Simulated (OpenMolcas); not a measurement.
# Er³⁺ among point charges: CASSCF levels and susceptibility

Aim: the splitting of the states of Er³⁺ in the field of 6 point charges, its lowest levels with spin-orbit coupling and its magnetic susceptibility.

Program: OpenMolcas 26.06. Level of theory: state-averaged CASSCF, spin-orbit coupling by RASSI with atomic mean-field integrals. These are calculated values, not measurements, unless marked.

## Step 1: What is computed

```
Species                           : Er³⁺ (erbium, Z = 68, 65 electrons)
Basis                             : ANO-RCC-VDZP [7s6p4d2f1g], 68 functions
Scalar Hamiltonian                : DKH2, point nucleus
Inactive shells                   : 1s 2s 2p 3s 3p 3d 4s 4p 4d 5s 5p
Active space                      : 11 electrons in 7 orbitals (4f)
Some configurations of this space : 4f¹¹
Orbitals                          : optimised for the highest spin of each parity, averaged over all roots
```

The outer shells:

4f11
```
4f [↑↓][↑↓][↑↓][↑↓][↑ ][↑ ][↑ ]
```

The ion sits among 6 point charges of -1 e arranged as a tetragonal octahedron (D4h), 2.39 Å from the ion, with the axial distance 2.199 Å.

Each step is its own input file, run in one work folder so that later steps find the files of earlier ones. Labels, J, g values, rates, χT and fits are worked out afterwards by a script from the matrices that RASSI stores. The input lists half of the charges; inversion (Group=XYZ) makes the rest.

## Step 2: Basis and integrals

Contents of a.inp:

```
&GATEWAY
Coord
1

Er 0.0 0.0 0.0
Basis=ANO-RCC-VDZP
Group=XYZ
NoMove
AngMom=0.0 0.0 0.0
AMFI
XField
3 Angstrom 0
2.390000 0.000000 0.000000 -1.000000
0.000000 2.390000 0.000000 -1.000000
0.000000 0.000000 2.198800 -1.000000
&SEWARD
```

On the command line:

```sh
> OMP_NUM_THREADS=1 MOLCAS_MEM=2252 MOLCAS_PROJECT=a pymolcas a.inp > a.log
```

The program printed:

```text
Basis set label: ER.ANO-RCC...7S6P4D2F1G.

      Electronic valence basis set:
      ------------------
      Associated Effective Charge  68.000000 au
      Associated Actual Charge     68.000000 au
      Nuclear Model: Point charge

      Shell  nPrim  nBasis  Cartesian Spherical Contaminant
         s      25       7        X
         p      22       6        X
         d      15       4                 X
         f      11       2                 X
         g       4       1                 X
                  Relativistic Douglas-Kroll-Hess integrals:
                    - DKH order of Hamiltonian: 2
                    - DKH order of Properties : 0
                  Atomic mean-field integrals
```

## Step 3: Reference wave functions, quartets of odd parity, 35 roots

Contents of a.inp:

```
&RASSCF
FileOrb=start.orb
Symmetry=2
Spin=4
nActEl=11 0 0
Inactive=15 12
Ras2=0 7
CIRoot=35 35 1
SDav=35
CIMx=300
Iter=120 100
PrWF=0.3
OrbListing=Nothing
MaxOrb=0
>>> COPY $Project.JobIph JOB001
```

On the command line:

```sh
> OMP_NUM_THREADS=1 MOLCAS_MEM=2252 MOLCAS_PROJECT=a pymolcas a.inp > a.log
```

start.orb holds the contracted functions of the basis, ordered by shell, or the orbitals of the step before.

The program printed (excerpt; [...] marks lines left out):

```text
[...]
      Number of active orbitals                  7
[...]
      Spin quantum number                      1.5
[...]
      Active orbitals                            0   7
[...]
      Number of CSFs                            35
      Number of root(s) required                35
[...]
      Convergence after 10 iterations
[...]
      Natural orbitals and occupation numbers for root  1
      sym 2:   1.616452   1.778453   1.528924   1.451311   1.528924   1.479484   1.616452
      Natural orbitals and occupation numbers for root  2
      sym 2:   1.889827   1.513149   1.500431   1.861944   1.138150   1.622763   1.473735
      Natural orbitals and occupation numbers for root  3
      sym 2:   1.473735   1.513149   1.138150   1.861944   1.500431   1.622763   1.889827
::    RASSCF root number  1 Total energy: -13077.04856532
::    RASSCF root number  2 Total energy: -13077.04853142
::    RASSCF root number  3 Total energy: -13077.04853142
[...]
::    RASSCF root number 27 Total energy: -13076.91803572
::    RASSCF root number 28 Total energy: -13076.91732457
::    RASSCF root number 29 Total energy: -13076.91729949
::    RASSCF root number 30 Total energy: -13076.91729949
```

## Step 4: Reference wave functions, doublets of odd parity, 112 roots

Contents of a.inp:

```
&RASSCF
FileOrb=start.orb
Symmetry=2
Spin=2
nActEl=11 0 0
Inactive=15 12
Ras2=0 7
CIRoot=112 112 1
SDav=112
CIMx=300
Iter=120 100
PrWF=0.3
OrbListing=Nothing
MaxOrb=0
CIOnly
>>> COPY $Project.JobIph JOB002
```

The program printed (excerpt; [...] marks lines left out):

```text
[...]
      Number of active orbitals                  7
[...]
      Spin quantum number                      0.5
[...]
      Active orbitals                            0   7
[...]
      Number of CSFs                           112
      Number of root(s) required               112
[...]
      Natural orbitals and occupation numbers for root  1
      sym 2:   1.610311   1.559787   1.545311   1.571294   1.544264   1.566756   1.602276
      Natural orbitals and occupation numbers for root  2
      sym 2:   1.602276   1.559787   1.544264   1.571294   1.545311   1.566756   1.610311
      Natural orbitals and occupation numbers for root  3
      sym 2:   1.580731   1.562680   1.594351   1.504281   1.594351   1.582873   1.580731
::    RASSCF root number  1 Total energy: -13076.96705295
::    RASSCF root number  2 Total energy: -13076.96705295
::    RASSCF root number  3 Total energy: -13076.96690831
[...]
::    RASSCF root number 27 Total energy: -13076.92577722
::    RASSCF root number 28 Total energy: -13076.92571556
::    RASSCF root number 29 Total energy: -13076.92561112
::    RASSCF root number 30 Total energy: -13076.92551286
```

CIOnly: the orbitals of an earlier block are kept, and only the CI is solved.

## Step 5: RASSI: spin-orbit coupling between the states

Contents of a.inp:

```
&RASSI
NrOfJobIphs=2 30 69
1 2 3 4 5 6 7 8 9 10 11 12 13 14 15 16 17 18 19 20 21 22 23 24 25 26 27
28 29 30
1 2 3 4 5 6 7 8 9 10 11 12 13 14 15 16 17 18 19 20 21 22 23 24 25 26 27
28 29 30 31 32 33 34 35 36 37 38 39 40 41 42 43 44 45 46 47 48 49 50 51
52 53 54 55 56 57 58 59 60 61 62 63 64 65 66 67 68 69
IphNames
JOB001
JOB002
EJob
SpinOrbit
DIPRint=1.0
SOCoupling=1000.0
Subsets=2
Property=9
'ANGMOM' 1 'ANGMOM' 2 'ANGMOM' 3 'MLTPL  1' 1 'MLTPL  1' 2 'MLTPL  1' 3
'AMFI' 1 'AMFI' 2 'AMFI' 3
SOProperty=3
'ANGMOM' 1 'ANGMOM' 2 'ANGMOM' 3
```

The program printed:

```text
SPIN-FREE ENERGIES:
  (Shifted by EMIN (a.u.) =     -13077.0485653231)

 SF State       Relative EMIN(au)   Rel lowest level(eV)    D:o, cm**(-1)      L_eff

     1             0.0000000000        0.0000000000              0.0000         6.0
     2             0.0000339000        0.0009224654              7.4402         6.0
     3             0.0000339000        0.0009224654              7.4402         6.0
     4             0.0000396999        0.0010802904              8.7131         6.0
     5             0.0001316446        0.0035822331             28.8927         6.0
     6             0.0003114687        0.0084754950             68.3595         6.0
     7             0.0003114687        0.0084754950             68.3595         6.0
     8             0.0004953793        0.0134799573            108.7232         6.0
     9             0.0005397424        0.0146871386            118.4598         6.0
    10             0.0005397424        0.0146871386            118.4598         6.0
    11             0.0005756636        0.0156646054            126.3436         6.0
    12             0.0013756664        0.0374337901            301.9239         6.0
    13             0.0013756836        0.0374342566            301.9276         6.0
    31             0.0815123730        2.2180646647          17889.8980         5.0
    32             0.0815123730        2.2180646647          17889.8980         5.0
    33             0.0816570086        2.2220004014          17921.6419         5.0
    34             0.0816718772        2.2224049960          17924.9051         5.0
    35             0.0817290047        2.2239595140          17937.4432         5.0
    36             0.0817290047        2.2239595140          17937.4432         5.0
    37             0.0817395899        2.2242475523          17939.7664         5.0
    38             0.0817700006        2.2250750695          17946.4407         5.0
    39             0.0817910773        2.2256485966          17951.0665         5.0
    40             0.0817910773        2.2256485966          17951.0665         5.0
    41             0.0818030440        2.2259742260          17953.6929         5.0
    14             0.0824642981        2.2439678668          18098.8214         3.0
    15             0.0826901363        2.2501132389          18148.3872         3.0
    16             0.0826901363        2.2501132389          18148.3872         3.0
    17             0.0829049883        2.2559596590          18195.5418         3.0
    18             0.0831266725        2.2619919940          18244.1958         0.0
    19             0.0835810072        2.2743550697          18343.9107         3.0
    20             0.0835810072        2.2743550697          18343.9107         3.0
    21             0.0840477642        2.2870561750          18446.3521         3.0
    42             0.1080171314        2.9392958841          23707.0201         4.0
    43             0.1080246536        2.9395005729          23708.6710         4.0
    44             0.1086245619        2.9558249088          23840.3357         4.0
    45             0.1086245619        2.9558249088          23840.3357         4.0
    46             0.1087603216        2.9595191186          23870.1315         4.0
    47             0.1089321513        2.9641948433          23907.8437         4.0
    48             0.1089357123        2.9642917430          23908.6253         4.0
    49             0.1089367889        2.9643210392          23908.8616         4.0
Eigenvalues of complex Hamiltonian:
   -----------------------------------
  (Shifted by EMIN (a.u.) =     -13077.0485653231)

 SO State       Relative EMIN(au)   Rel lowest level(eV)    D:o, cm**(-1)     J-value

     1            -0.0370350069        0.0000000000              0.0000         6.8
     2            -0.0370350069        0.0000000000              0.0000         6.8
     3            -0.0370009089        0.0009278541              7.4836         7.1
     4            -0.0370009089        0.0009278541              7.4836         7.1
     5            -0.0368693229        0.0045084899             36.3634         6.4
     6            -0.0368693229        0.0045084899             36.3634         6.4
     7            -0.0368286250        0.0056159364             45.2956         5.6
     8            -0.0368286250        0.0056159364             45.2956         5.6
     9            -0.0365437605        0.0133674944            107.8161         7.2
    10            -0.0365437605        0.0133674944            107.8161         7.2
    11            -0.0365367402        0.0135585284            109.3569         6.9
    12            -0.0365367402        0.0135585284            109.3569         6.9
    13            -0.0364774372        0.0151722434            122.3724         4.5
    14            -0.0364774372        0.0151722434            122.3724         4.5
    15            -0.0355936418        0.0392215409            316.3431         2.3
    16            -0.0355936418        0.0392215409            316.3431         2.3
    17            -0.0066288633        0.8273933169           6673.3772         5.8
    18            -0.0066288633        0.8273933169           6673.3772         5.8
    19            -0.0066215854        0.8275913579           6674.9745         6.2
    20            -0.0066215854        0.8275913579           6674.9745         6.2
    21            -0.0064966435        0.8309912026           6702.3961         5.1
    22            -0.0064966435        0.8309912026           6702.3961         5.1
    23            -0.0063340171        0.8354164905           6738.0884         5.9
    24            -0.0063340171        0.8354164905           6738.0884         5.9
    25            -0.0062967943        0.8364293738           6746.2579         6.1
    26            -0.0062967943        0.8364293738           6746.2579         6.1
    27            -0.0062198397        0.8385234172           6763.1475         4.3
    28            -0.0062198397        0.8385234172           6763.1475         4.3
    29            -0.0055466434        0.8568420206           6910.8970         2.1
    30            -0.0055466434        0.8568420206           6910.8970         2.1
    31             0.0120068617        1.3344972295          10763.4460         5.1
    32             0.0120068617        1.3344972295          10763.4460         5.1
    33             0.0120425337        1.3354679124          10771.2751         4.8
    34             0.0120425337        1.3354679124          10771.2751         4.8
    35             0.0121846867        1.3393360939          10802.4741         4.8
    36             0.0121846867        1.3393360939          10802.4741         4.8
    37             0.0121951368        1.3396204545          10804.7676         5.2
    38             0.0121951368        1.3396204545          10804.7676         5.2
    39             0.0122862532        1.3420998589          10824.7654         3.9
    40             0.0122862532        1.3420998589          10824.7654         3.9
    41             0.0127700798        1.3552654513          10930.9530         1.9
Weights of the five most important spin-orbit-free states for each spin-orbit state.

 SO State  Total energy (au)           Spin-free states, spin, and weights
 -------------------------------------------------------------------------------------------------------
    1        -0.037035       1 1.5  0.3030    3 1.5  0.2441    2 1.5  0.2441    4 1.5  0.1304   11 1.5  0.0166
    2        -0.037035       1 1.5  0.3030    3 1.5  0.2441    2 1.5  0.2441    4 1.5  0.1304   11 1.5  0.0166
    3        -0.037001       4 1.5  0.3433    2 1.5  0.1989    3 1.5  0.1989    1 1.5  0.1262    9 1.5  0.0267
    4        -0.037001       4 1.5  0.3433    2 1.5  0.1989    3 1.5  0.1989    1 1.5  0.1262    9 1.5  0.0267
    5        -0.036869       5 1.5  0.2744    2 1.5  0.1386    3 1.5  0.1386    4 1.5  0.0816    9 1.5  0.0631
    6        -0.036869       5 1.5  0.2744    2 1.5  0.1386    3 1.5  0.1386    4 1.5  0.0816    9 1.5  0.0631
    7        -0.036829       5 1.5  0.3074    1 1.5  0.1581    7 1.5  0.1536    6 1.5  0.1536    8 1.5  0.0720
    8        -0.036829       5 1.5  0.3074    1 1.5  0.1581    7 1.5  0.1536    6 1.5  0.1536    8 1.5  0.0720
    9        -0.036544       8 1.5  0.3485    9 1.5  0.2430   10 1.5  0.2430   11 1.5  0.1359   59 0.5  0.0110
   10        -0.036544       8 1.5  0.3485    9 1.5  0.2430   10 1.5  0.2430   11 1.5  0.1359   59 0.5  0.0110
   11        -0.036537      11 1.5  0.3183   10 1.5  0.1976    9 1.5  0.1976    8 1.5  0.1200    6 1.5  0.0532
   12        -0.036537      11 1.5  0.3183   10 1.5  0.1976    9 1.5  0.1976    8 1.5  0.1200    6 1.5  0.0532
```

These steps took 41 s in all on 1 thread, shared host.

States without spin-orbit coupling:

```
  state  degeneracy  E (cm-1)  free-ion L (%)
    4A1           1         0         I (100)
     4E           2         7         I (100)
    4B2           1         9         I (100)
    4A2           1        29         I (100)
     4E           2        68         I (100)
    4A1           1       109         I (100)
     4E           2       118         I (100)
    4B1           1       126         I (100)
quartet           2       302         I (100)
     2E           2     17890         H (100)
    2A2           1     17922         H (100)
    2A1           1     17925         H (100)
     2E           2     17937         H (100)
    2B2           1     17940         H (100)
    2A2           1     17946         H (100)
     2E           2     17951         H (100)
    2B1           1     17954         H (100)
    4B1           1     18099         F (100)
     4E           2     18148         F (100)
    4B2           1     18196         F (100)
    4A1           1     18244         S (100)
     4E           2     18344         F (100)
    4A2           1     18446         F (100)
    2A1           1     23707         G (100)
```

With spin-orbit coupling:

```
E (cm-1)  Degeneracy  Label  2S+1     J  abs mJ (%)                g
     0.0           2   E1/2     4  7.50    1/2 (36)   0.83 8.74 8.74
     7.5           2   E3/2     4  7.50    5/2 (46)   0.14 8.49 8.49
    36.4           2   E1/2     4  7.50    9/2 (59)   3.04 8.00 8.00
    45.3           2   E3/2     4  7.50   11/2 (86)  0.14 0.14 10.61
   107.8           2   E1/2     4  7.50    1/2 (64)   0.27 8.83 8.83
   109.4           2   E3/2     4  7.50    3/2 (51)   1.35 7.19 7.19
   122.4           2   E3/2     4  7.50   13/2 (90)  1.43 1.43 14.20
   316.3           2   E1/2     4  7.50  15/2 (100)  0.00 0.00 17.96
    6673           2   E1/2     4  6.50    7/2 (53)   2.44 5.97 5.97
    6675           2   E3/2     4  6.50    5/2 (57)   1.62 7.31 7.31
    6702           2   E1/2     4  6.50    9/2 (71)   5.00 5.46 5.46
    6738           2   E3/2     4  6.50    3/2 (46)   1.04 6.39 6.39
    6746           2   E1/2     4  6.50    1/2 (64)   0.78 7.23 7.23
    6763           2   E3/2     4  6.50   11/2 (85)  0.90 0.90 10.58
    6911           2   E3/2     4  6.50  13/2 (100)  0.00 0.00 14.36
   10763           2   E3/2     4  5.50    5/2 (58)   1.60 5.49 5.49
   10771           2   E1/2     4  5.50    7/2 (57)   3.33 3.34 3.34
   10802           2   E1/2     4  5.50    1/2 (44)   0.32 0.32 0.93
   10805           2   E3/2     4  5.50    3/2 (58)   0.36 5.46 5.46
   10825           2   E1/2     4  5.50    9/2 (82)   2.22 2.22 7.22
   10931           2   E3/2     4  5.50  11/2 (100)  0.00 0.00 10.73
   13505           2   E3/2     4  4.50    5/2 (62)   1.58 3.51 3.51
   13516           2   E1/2     4  4.50    7/2 (80)   0.81 0.81 4.29
   13562           2   E1/2     4  4.50    1/2 (80)   0.46 3.13 3.13
```

The table of states holds 24 of 70 computed; the rest, higher up, is left out. Principal g values are given for doublets only; a zero marks a field direction without first-order Zeeman splitting.

Powder χT (cm³ K/mol): 6.64 at 2 K, 8.52 at 5 K, 9.66 at 10 K, 10.41 at 20 K, 11.01 at 50 K, 11.26 at 100 K, 11.34 at 150 K, 11.37 at 200 K, 11.39 at 250 K, 11.41 at 300 K.

Stevens parameters of the J = 15/2 multiplet, 316 cm⁻¹ wide (cm⁻¹): B20 = 1.178e+00, B40 = 5.482e-03, B44 = 2.017e-02, B60 = 1.123e-05, B64 = -8.071e-05.

## Step 6: Outcome

| quantity | value |
| --- | --- |
| method | CASSCF |
| spin-free ground state | 4A1, 1-fold in its orbital part |
| first state of the same spin within the active space | 4E at 7.44 cm⁻¹ |
| lowest level | 2-fold E1/2, g = 0.83, 8.74, 8.74 |
| next level | 7.5 cm⁻¹ |
| χT at 300 K | 11.41 cm³ K/mol |
| effective moment at 300 K | 9.55 μB |

In words: The spin-free ground state (4A1) comes to 100 % from free-ion I terms and keeps the highest spin of the shell. The doublets rest on orbitals optimised for another spin in at least one step, which raises them against the optimised states. Not all states of the active space went into the spin-orbit step. High states of lower spin are left out of the spin-orbit mixing, and CASSCF puts spin-flip levels too high. Point charges carry no covalency, so the field is a model and not that of real ligands.
